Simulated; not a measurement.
Run this with the DFT code, driven from Python and show what comes out.

Input file `tminco4.yaml`:
```yaml
crystal:
  lattice:
    - [0.0, 3.505067, 3.505067]
    - [3.505067, 0.0, 3.505067]
    - [3.505067, 3.505067, 0.0]
  atoms:
    - { symbol: Tm, position: [0.25, 0.25, 0.25], spin: 2.0 }
    - { symbol: In, position: [0.0, 0.0, 0.0] }
    - { symbol: Co, position: [0.625361, 0.625361, 0.625361], spin: 2.5 }
    - { symbol: Co, position: [0.625361, 0.625361, 0.123917], spin: 2.5 }
    - { symbol: Co, position: [0.625361, 0.123917, 0.625361], spin: 2.5 }
    - { symbol: Co, position: [0.123917, 0.625361, 0.625361], spin: 2.5 }
magnetization:
  spin_polarized: true
kpoints:
  mp_grid: { grid: [6, 6, 6] }
hamiltonian:
  xc: pbesol
scf:
  occupations: { method: cold, width: 0.1 }
basis:
  ecutwfc: "38 Ry"
output:
  stress: true
  eigenvalues: true
elastic:
  mode: relaxed_ion
```

The script, `convert_tminco4.py`:
```python
"""Turn an input file for TmInCo4 into a chain of calls."""

import dft as az

job = az.Calculation.from_yaml("tminco4.yaml")
print(job.to_python())
```

```console
$ python convert_tminco4.py
(
    az.Lattice.of(((0.0, 3.505067, 3.505067), (3.505067, 0.0, 3.505067), (3.505067, 3.505067, 0.0)))
    .atom("Tm", (0.25, 0.25, 0.25), moment=2.0)
    .atom("In", (0.0, 0.0, 0.0))
    .atom("Co", (0.625361, 0.625361, 0.625361), moment=2.5)
    .atom("Co", (0.625361, 0.625361, 0.123917), moment=2.5)
    .atom("Co", (0.625361, 0.123917, 0.625361), moment=2.5)
    .atom("Co", (0.123917, 0.625361, 0.625361), moment=2.5)
    .calculation()
    .basis(cutoff=517.016338673772)
    .kpoints(6, 6, 6)
    .functional("pbesol")
    .spin("collinear")
    .occupations(method="cold", width=0.1)
    .elastic(mode="relaxed_ion")
    .stress()
    .band_table(publish=True)
)
```

The input is only written out: it wasn't run, and its settings aren't tested. The structure comes from a database and needn't be a stable phase.

Run time: the run behind this (6 atoms in its input) took 0.4 s of wall time on one thread of Intel Xeon 6975P-C (Granite Rapids). The host was shared, so the time is rough. The program was a development build.
